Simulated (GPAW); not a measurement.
# Ti3As (Pm-3n) in GPAW: further runs, part 2 of 2

GPAW 26.7.0. Earlier steps stand in the parts before.

## Step 4: Relaxation of cell and atoms, PBEsol, target pressure 20 GPa, at which the enthalpy is minimised

File run.py:

```python
from ase import Atoms
from ase.filters import FrechetCellFilter
from ase.io import write
from ase.optimize import BFGS
from ase.units import GPa
from gpaw import GPAW, PW, setup_paths

setup_paths.insert(0, '.')

atoms = Atoms(['As', 'As', 'Ti', 'Ti', 'Ti', 'Ti', 'Ti', 'Ti'],
              cell=[[5.021765, 0.0, 0.0],
                    [0.0, 5.021765, 0.0],
                    [0.0, 0.0, 5.021765]],
              scaled_positions=[[0.0, 0.0, 0.0],
                                [0.5, 0.5, 0.5],
                                [0.0, 0.5, 0.75],
                                [0.0, 0.5, 0.25],
                                [0.75, 0.0, 0.5],
                                [0.25, 0.0, 0.5],
                                [0.5, 0.75, 0.0],
                                [0.5, 0.25, 0.0]],
              pbc=True)

calc = GPAW(mode=PW(600),
            xc='PBEsol',
            kpts={'size': (4, 4, 4), 'gamma': True},
            occupations={'name': 'fermi-dirac', 'width': 0.05},
            nbands=73,
            convergence={'density': 1e-05, 'forces': 0.0001},
            maxiter=150,
            txt='gpaw.txt')
atoms.calc = calc
opt = BFGS(FrechetCellFilter(atoms, scalar_pressure=20 * GPa), trajectory='relax.traj', logfile='-')
done = opt.run(fmax=0.02, steps=60)
calc.write('gs.gpw')
write('result.traj', atoms)
print('Converged:', done)
print('Cell:', atoms.cell.cellpar().round(4))
print('Volume:', round(atoms.get_volume(), 4))
print(atoms.get_scaled_positions().round(5))
```

Potentials or basis: PAW data sets generated in the run's folder for this functional, pw.

The run is started by

```console
gpaw-setup -f PBEsol As Ti
OMP_NUM_THREADS=1 python run.py
```

gpaw.txt:

```text
__  _  _
 | _ |_)|_||  |
 |__||  | ||/\| - 26.7.0

Input parameters:
  mode=PW(ecut=600.0),
  convergence={'density': 1e-05, 'forces': 0.0001},
  kpts=MonkhorstPack(size=(4, 4, 4), gamma=True),
  maxiter=150,
  nbands=73,
  occupations=Occupations(name='fermi-dirac', width=0.05),
  xc=XC(name='PBEsol')

Diagonalizing LCAO Hamiltonian
Converting LCAO to pw mode
    .-----------.
   /|           |
  / |           |
 * Ti           |
 |  |    As     |
 |  |           |
 | TTi----Ti----.
 | /     Ti    /
 |/     Ti    /
 As----------*

Atoms  # Å, Bohr magnetons
|   | symbol |        x |        y |        z |    initial magnetic moments |
|---|--------|----------|----------|----------|-----------------------------|
| 0 |     As | 0.000000 | 0.000000 | 0.000000 | ( 0.0000,  0.0000,  0.0000) |
| 1 |     As | 2.510883 | 2.510883 | 2.510883 | ( 0.0000,  0.0000,  0.0000) |
| 2 |     Ti | 0.000000 | 2.510883 | 3.766324 | ( 0.0000,  0.0000,  0.0000) |
| 3 |     Ti | 0.000000 | 2.510883 | 1.255441 | ( 0.0000,  0.0000,  0.0000) |
| 4 |     Ti | 3.766324 | 0.000000 | 2.510883 | ( 0.0000,  0.0000,  0.0000) |
| 5 |     Ti | 1.255441 | 0.000000 | 2.510883 | ( 0.0000,  0.0000,  0.0000) |
| 6 |     Ti | 2.510883 | 3.766324 | 0.000000 | ( 0.0000,  0.0000,  0.0000) |
| 7 |     Ti | 2.510883 | 1.255441 | 0.000000 | ( 0.0000,  0.0000,  0.0000) |

Unit cell  # Å
| periodic |        x |        y |        z |  lengths |    angles |
|----------|----------|----------|----------|----------|-----------|
|      yes | 5.021765 | 0.000000 | 0.000000 | 5.021765 | 90.000000 |
|      yes | 0.000000 | 5.021765 | 0.000000 | 5.021765 | 90.000000 |
|      yes | 0.000000 | 0.000000 | 5.021765 | 5.021765 | 90.000000 |

Number of symmetries: 24
Symmetry operations  # r_c * U_cc + t_c -> r_c
|    | kind |            matrix            |
|----|------|------------------------------|
|  0 |  E   |  1, 0, 0,  0, 1, 0,  0, 0, 1 |
|  1 |  σ   |  1, 0, 0,  0, 1, 0,  0, 0,-1 |
|  2 |  σ   |  1, 0, 0,  0,-1, 0,  0, 0, 1 |
|  3 |  C2  |  1, 0, 0,  0,-1, 0,  0, 0,-1 |
|  4 |  C3  |  0, 1, 0,  0, 0, 1,  1, 0, 0 |
|  5 |  S6  |  0, 1, 0,  0, 0, 1, -1, 0, 0 |
|  6 |  S6  |  0, 1, 0,  0, 0,-1,  1, 0, 0 |
|  7 |  C3  |  0, 1, 0,  0, 0,-1, -1, 0, 0 |
|  8 |  C3  |  0, 0, 1,  1, 0, 0,  0, 1, 0 |
[... 805 lines left out ...]
|  2 |  σ   |  1, 0, 0,  0,-1, 0,  0, 0, 1 |
|  3 |  C2  |  1, 0, 0,  0,-1, 0,  0, 0,-1 |
|  4 |  C3  |  0, 1, 0,  0, 0, 1,  1, 0, 0 |
|  5 |  S6  |  0, 1, 0,  0, 0, 1, -1, 0, 0 |
|  6 |  S6  |  0, 1, 0,  0, 0,-1,  1, 0, 0 |
|  7 |  C3  |  0, 1, 0,  0, 0,-1, -1, 0, 0 |
|  8 |  C3  |  0, 0, 1,  1, 0, 0,  0, 1, 0 |
[... 236 lines left out ...]
       As     Ti

Atoms  # Å, Bohr magnetons
|   | symbol |        x |         y |        z |    initial magnetic moments |
|---|--------|----------|-----------|----------|-----------------------------|
| 0 |     As | 0.000000 | -0.000000 | 0.000000 | ( 0.0000,  0.0000,  0.0000) |
| 1 |     As | 2.385923 |  2.385923 | 2.385923 | ( 0.0000,  0.0000,  0.0000) |
| 2 |     Ti | 0.000000 |  2.385923 | 3.578884 | ( 0.0000,  0.0000,  0.0000) |
| 3 |     Ti | 0.000000 |  2.385923 | 1.192961 | ( 0.0000,  0.0000,  0.0000) |
| 4 |     Ti | 3.578884 | -0.000000 | 2.385923 | ( 0.0000,  0.0000,  0.0000) |
| 5 |     Ti | 1.192961 | -0.000000 | 2.385923 | ( 0.0000,  0.0000,  0.0000) |
| 6 |     Ti | 2.385923 |  3.578884 | 0.000000 | ( 0.0000,  0.0000,  0.0000) |
| 7 |     Ti | 2.385923 |  1.192961 | 0.000000 | ( 0.0000,  0.0000,  0.0000) |

Unit cell  # Å
| periodic |         x |         y |         z |  lengths |    angles |
|----------|-----------|-----------|-----------|----------|-----------|
|      yes |  4.771845 | -0.000000 | -0.000000 | 4.771845 | 90.000000 |
|      yes |  0.000000 |  4.771845 |  0.000000 | 4.771845 | 90.000000 |
|      yes | -0.000000 | -0.000000 |  4.771845 | 4.771845 | 90.000000 |

Number of symmetries: 24
Symmetry operations  # r_c * U_cc + t_c -> r_c
|    | kind |            matrix            |
|----|------|------------------------------|
|  0 |  E   |  1, 0, 0,  0, 1, 0,  0, 0, 1 |
|  1 |  σ   |  1, 0, 0,  0, 1, 0,  0, 0,-1 |
|  2 |  σ   |  1, 0, 0,  0,-1, 0,  0, 0, 1 |
|  3 |  C2  |  1, 0, 0,  0,-1, 0,  0, 0,-1 |
|  4 |  C3  |  0, 1, 0,  0, 0, 1,  1, 0, 0 |
|  5 |  S6  |  0, 1, 0,  0, 0, 1, -1, 0, 0 |
|  6 |  S6  |  0, 1, 0,  0, 0,-1,  1, 0, 0 |
|  7 |  C3  |  0, 1, 0,  0, 0,-1, -1, 0, 0 |
|  8 |  C3  |  0, 0, 1,  1, 0, 0,  0, 1, 0 |
[... 149 lines left out ...]
SCF iterations
|iter     | |      energy | eigst |  dens |force |
|---------|-|-------------|-------|-------|------|
|iter:   1| |  -56.893562 | -1.55 |       |      |
|iter:   2| |  -56.892038 | -3.01 | -2.36 |      |
|iter:   3| |  -56.884693c| -3.25 | -2.41 |      |
|iter:   4| |  -56.884699c| -4.55 | -3.12 |      |
|iter:   5| |  -56.884740c| -5.67 | -3.49 |      |
|iter:   6| |  -56.884737c| -6.39 | -3.93 |      |
|iter:   7| |  -56.884737c| -7.61c| -4.81 |      |
|iter:   8| |  -56.884737c| -8.19c| -5.12c|      |
|iter:   9| |  -56.884737c| -8.31c| -5.50c|-3.49 |
|iter:  10| |  -56.884737c| -8.91c| -6.37c|-4.50c|

Converged in 10 steps
Energy contributions relative to reference atoms: (reference = -262105.372045)

Energy contributions:
  Kinetic:         112.902809
  Coulomb:         -87.447138
  Zero:             -0.354872
  External:          0.000000
  Xc:              -81.932733
  Entropy:          -0.105606
  Spinorbit:         0.000000
  ----------------------------
  Free energy:     -56.937540
  Extrapolated:    -56.884737
[... 38 lines left out ...]
Forces  # eV/Ang
|        x |        y |        z |
|----------|----------|----------|
|  0.00000 |  0.00000 |  0.00000 |  # As   0
|  0.00000 |  0.00000 |  0.00000 |  # As   1
|  0.00000 |  0.00000 | -0.00001 |  # Ti   2
|  0.00000 |  0.00000 |  0.00001 |  # Ti   3
| -0.00001 |  0.00000 |  0.00000 |  # Ti   4
|  0.00001 | -0.00000 |  0.00000 |  # Ti   5
|  0.00000 | -0.00001 |  0.00000 |  # Ti   6
|  0.00000 |  0.00001 |  0.00000 |  # Ti   7

# Writing to gs.gpw (mode='')
```

stdout:

```text
Step          Energy          fmax
BFGS:    0      -41.884182        2.470611
BFGS:    1      -42.128848        2.280804
BFGS:    2      -43.113454        1.124854
BFGS:    3      -43.364678        0.139898
BFGS:    4      -43.373824        0.007455
Converged: True
Cell: [ 4.7718  4.7718  4.7718 90.     90.     90.    ]
Volume: 108.6573
[[0.   0.   0.  ]
 [0.5  0.5  0.5 ]
 [0.   0.5  0.75]
 [0.   0.5  0.25]
 [0.75 0.   0.5 ]
 [0.25 0.   0.5 ]
 [0.5  0.75 0.  ]
 [0.5  0.25 0.  ]]
```

It took 4.7 min on 1 thread of Arm Neoverse V2, shared host; peak memory 0.36 GiB.

What came out:

```
Free energy                                            : -56.9375 eV
Relaxed volume                                         : 13.58 Å³/atom
Relaxed cell                                           : a = 4.772 Å, b = 4.772 Å, c = 4.772 Å, α = 90.00°, β = 90.00°, γ = 90.00°
Space group after relaxing (to 0.05 Å)                 : Pm-3n (No. 223)
Energy change on relaxing (the enthalpy is what falls) : +94.0 meV/atom
Ionic steps                                            : 5
Pressure after relaxing                                : 19.9 GPa
Band gap on the k mesh                                 : none (metal or under the smearing width)
```

Step by step:
| step | energy change (eV) | largest force (eV/Å) | pressure (GPa) | volume (Å³) |
| --- | --- | --- | --- | --- |
| 1 | 0.0000 | 0.0000 | -5.01 | 126.64 |
| 2 | -0.0368 | 0.0000 | -3.39 | 124.97 |
| 3 | 0.1056 | 0.0000 | 7.57 | 115.94 |
| 4 | 0.8695 | 0.0000 | 21.66 | 107.78 |
| 5 | 0.7518 | 0.0000 | 19.91 | 108.66 |

Final structure:
```xyz
8
Lattice="4.7718 0.0000 0.0000 0.0000 4.7718 0.0000 0.0000 0.0000 4.7718" Properties=species:S:1:pos:R:3 pbc="T T T"
As    0.0000    0.0000    0.0000
As    2.3859    2.3859    2.3859
Ti    0.0000    2.3859    3.5789
Ti    0.0000    2.3859    1.1930
Ti    3.5789    0.0000    2.3859
Ti    1.1930    0.0000    2.3859
Ti    2.3859    3.5789    0.0000
Ti    2.3859    1.1930    0.0000
```

Levels at points of the mesh, in eV from the Fermi level:
| k point | band 37 | band 38 | band 39 | band 40 | band 41 | band 42 | band 43 | band 44 | band 45 | band 46 |
| --- | --- | --- | --- | --- | --- | --- | --- | --- | --- | --- |
| (0.00, 0.00, 0.00) | -1.82 | -1.52 | -0.74 | -0.33 | -0.33 | -0.33 | 0.49 | 0.49 | 1.24 | 2.89 |
| (0.50, 0.00, 0.00) | -0.86 | -0.86 | -0.64 | -0.64 | -0.45 | -0.45 | -0.07 | -0.07 | 2.01 | 2.01 |
| (0.50, 0.50, 0.00) | -1.03 | -0.31 | -0.11 | 0.37 | 0.37 | 0.87 | 0.87 | 1.00 | 1.01 | 1.01 |
| (0.50, 0.50, 0.50) | -1.12 | -1.12 | 0.41 | 0.41 | 0.41 | 0.41 | 0.54 | 0.54 | 0.54 | 0.54 |

Caveat: the real-space grid changes only in steps as the cell moves.

## Step 5: Relaxation of cell and atoms, PBEsol, target pressure 30 GPa, at which the enthalpy is minimised

Changes to run.py since step 4:

```diff
@@ -32,3 +32,3 @@
 atoms.calc = calc
-opt = BFGS(FrechetCellFilter(atoms, scalar_pressure=20 * GPa), trajectory='relax.traj', logfile='-')
+opt = BFGS(FrechetCellFilter(atoms, scalar_pressure=30 * GPa), trajectory='relax.traj', logfile='-')
 done = opt.run(fmax=0.02, steps=60)
```

Potentials or basis: PAW data sets generated in the run's folder for this functional, pw.

The run is started by

```console
gpaw-setup -f PBEsol As Ti
OMP_NUM_THREADS=1 python run.py
```

gpaw.txt:

```text
__  _  _
 | _ |_)|_||  |
 |__||  | ||/\| - 26.7.0

Input parameters:
  mode=PW(ecut=600.0),
  convergence={'density': 1e-05, 'forces': 0.0001},
  kpts=MonkhorstPack(size=(4, 4, 4), gamma=True),
  maxiter=150,
  nbands=73,
  occupations=Occupations(name='fermi-dirac', width=0.05),
  xc=XC(name='PBEsol')

Diagonalizing LCAO Hamiltonian
Converting LCAO to pw mode
    .-----------.
   /|           |
  / |           |
 * Ti           |
 |  |    As     |
 |  |           |
 | TTi----Ti----.
 | /     Ti    /
 |/     Ti    /
 As----------*

Atoms  # Å, Bohr magnetons
|   | symbol |        x |        y |        z |    initial magnetic moments |
|---|--------|----------|----------|----------|-----------------------------|
| 0 |     As | 0.000000 | 0.000000 | 0.000000 | ( 0.0000,  0.0000,  0.0000) |
| 1 |     As | 2.510883 | 2.510883 | 2.510883 | ( 0.0000,  0.0000,  0.0000) |
[... 836 lines left out ...]
|  5 |  S6  |  0, 1, 0,  0, 0, 1, -1, 0, 0 |
|  6 |  S6  |  0, 1, 0,  0, 0,-1,  1, 0, 0 |
|  7 |  C3  |  0, 1, 0,  0, 0,-1, -1, 0, 0 |
|  8 |  C3  |  0, 0, 1,  1, 0, 0,  0, 1, 0 |
[... 686 lines left out ...]
SCF iterations
|iter     | |      energy | eigst |  dens |force |
|---------|-|-------------|-------|-------|------|
|iter:   1| |  -56.147141 | -2.50 |       |      |
|iter:   2| |  -56.147035 | -4.26 | -2.91 |      |
|iter:   3| |  -56.146539c| -4.34 | -2.96 |      |
|iter:   4| |  -56.146548c| -5.71 | -3.68 |      |
|iter:   5| |  -56.146555c| -6.86 | -4.06 |      |
|iter:   6| |  -56.146554c| -7.60c| -4.56 |      |
|iter:   7| |  -56.146554c| -8.25c| -5.38c|      |
|iter:   8| |  -56.146554c| -8.67c| -5.73c|-3.41 |
|iter:   9| |  -56.146554c| -9.12c| -6.17c|-4.23c|

Converged in 9 steps
Energy contributions relative to reference atoms: (reference = -262105.372045)

Energy contributions:
  Kinetic:         135.449639
  Coulomb:        -103.895283
  Zero:             -0.418133
  External:          0.000000
  Xc:              -87.233294
  Entropy:          -0.098965
  Spinorbit:         0.000000
  ----------------------------
  Free energy:     -56.196036
  Extrapolated:    -56.146554
[... 38 lines left out ...]
Forces  # eV/Ang
|        x |        y |        z |
|----------|----------|----------|
|  0.00000 | -0.00000 |  0.00000 |  # As   0
|  0.00000 | -0.00000 |  0.00000 |  # As   1
| -0.00000 |  0.00000 | -0.00000 |  # Ti   2
|  0.00000 |  0.00000 |  0.00000 |  # Ti   3
| -0.00000 |  0.00000 |  0.00000 |  # Ti   4
|  0.00000 | -0.00000 | -0.00000 |  # Ti   5
|  0.00000 | -0.00000 |  0.00000 |  # Ti   6
| -0.00000 |  0.00000 | -0.00000 |  # Ti   7

# Writing to gs.gpw (mode='')
```

stdout:

```text
Step          Energy          fmax
BFGS:    0      -33.979967        3.458638
BFGS:    1      -34.461174        3.173583
BFGS:    2      -35.956693        1.937664
BFGS:    3      -36.670349        0.559848
BFGS:    4      -36.715535        0.046202
BFGS:    5      -36.717200        0.001009
Converged: True
Cell: [ 4.7031  4.7031  4.7031 90.     90.     90.    ]
Volume: 104.0285
[[0.   0.   0.  ]
 [0.5  0.5  0.5 ]
 [0.   0.5  0.75]
 [0.   0.5  0.25]
 [0.75 0.   0.5 ]
 [0.25 0.   0.5 ]
 [0.5  0.75 0.  ]
 [0.5  0.25 0.  ]]
```

It took 5.5 min on 1 thread of Arm Neoverse V2, shared host; peak memory 0.34 GiB.

What came out:

```yaml
Free_energy: -56.1960 eV
Relaxed_volume: 13.00 Å³/atom
Relaxed_cell: a = 4.703 Å, b = 4.703 Å, c = 4.703 Å, α = 90.00°, β = 90.00°, γ = 90.00°
Space_group_after_relaxing_to_0.05_Å: Pm-3n (No. 223)
Energy_change_on_relaxing_the_enthalpy_is_what_falls: +186.3 meV/atom
Ionic_steps: 6
Pressure_after_relaxing: 30.0 GPa
Band_gap_on_the_k_mesh: none (metal or under the smearing width)
```

The path:
| step | energy change (eV) | largest force (eV/Å) | pressure (GPa) | volume (Å³) |
| --- | --- | --- | --- | --- |
| 1 | 0.0000 | 0.0000 | -5.01 | 126.64 |
| 2 | -0.0459 | 0.0000 | -2.72 | 124.31 |
| 3 | 0.1402 | 0.0000 | 8.47 | 115.33 |
| 4 | 0.9829 | 0.0000 | 23.29 | 107.00 |
| 5 | 1.5367 | 0.0000 | 30.57 | 103.79 |
| 6 | 1.4900 | 0.0000 | 29.99 | 104.03 |

Final structure:
```
As Ti
1.0
     4.70310    0.00000    0.00000
     0.00000    4.70310    0.00000
     0.00000    0.00000    4.70310
As Ti
2 6
Direct
  0.00000 0.00000 0.00000
  0.50000 0.50000 0.50000
  0.00000 0.50000 0.75000
  0.00000 0.50000 0.25000
  0.75000 0.00000 0.50000
  0.25000 0.00000 0.50000
  0.50000 0.75000 0.00000
  0.50000 0.25000 0.00000
```

Levels at points of the mesh, in eV from the Fermi level:
```
           k point  band 38  band 39  band 40  band 41  band 42  band 43  band 44  band 45
(0.00, 0.00, 0.00)    -1.53    -0.83    -0.37    -0.37    -0.37     0.50     0.50     1.53
(0.50, 0.00, 0.00)    -0.92    -0.71    -0.71    -0.51    -0.51    -0.03    -0.03     2.11
(0.50, 0.50, 0.00)    -0.31    -0.06     0.37     0.37     0.86     0.86     1.00     1.06
(0.50, 0.50, 0.50)    -1.20     0.38     0.38     0.38     0.38     0.57     0.57     0.57
```

Caveat: the real-space grid changes only in steps as the cell moves; the volume moved by over 15 % at a fixed basis, so the end points are rough.

## Step 6: Summary

| cell | target pressure | gap on the mesh (eV) | pressure (GPa) |
| --- | --- | --- | --- |
| relaxed to 5 GPa | 5 GPa | none | 5.0 |
| relaxed to 10 GPa | 10 GPa | none | 10.0 |
| relaxed to 20 GPa | 20 GPa | none | 19.9 |
| relaxed to 30 GPa | 30 GPa | none | 30.0 |

Alike in all rows: task relaxation of cell and atoms; level PBEsol; potentials or basis PAW data sets generated in the run's folder for this functional, pw; no spin polarisation; k mesh 4 × 4 × 4; cutoff (eV) 600; smearing fermi-dirac 0.05 eV.

Caveats: the real-space grid changes only in steps as the cell moves; the volume moved by over 15 % at a fixed basis, so the end points are rough (some runs).

Total energies depend on the potentials used, so only differences within one code and one set of settings carry meaning.
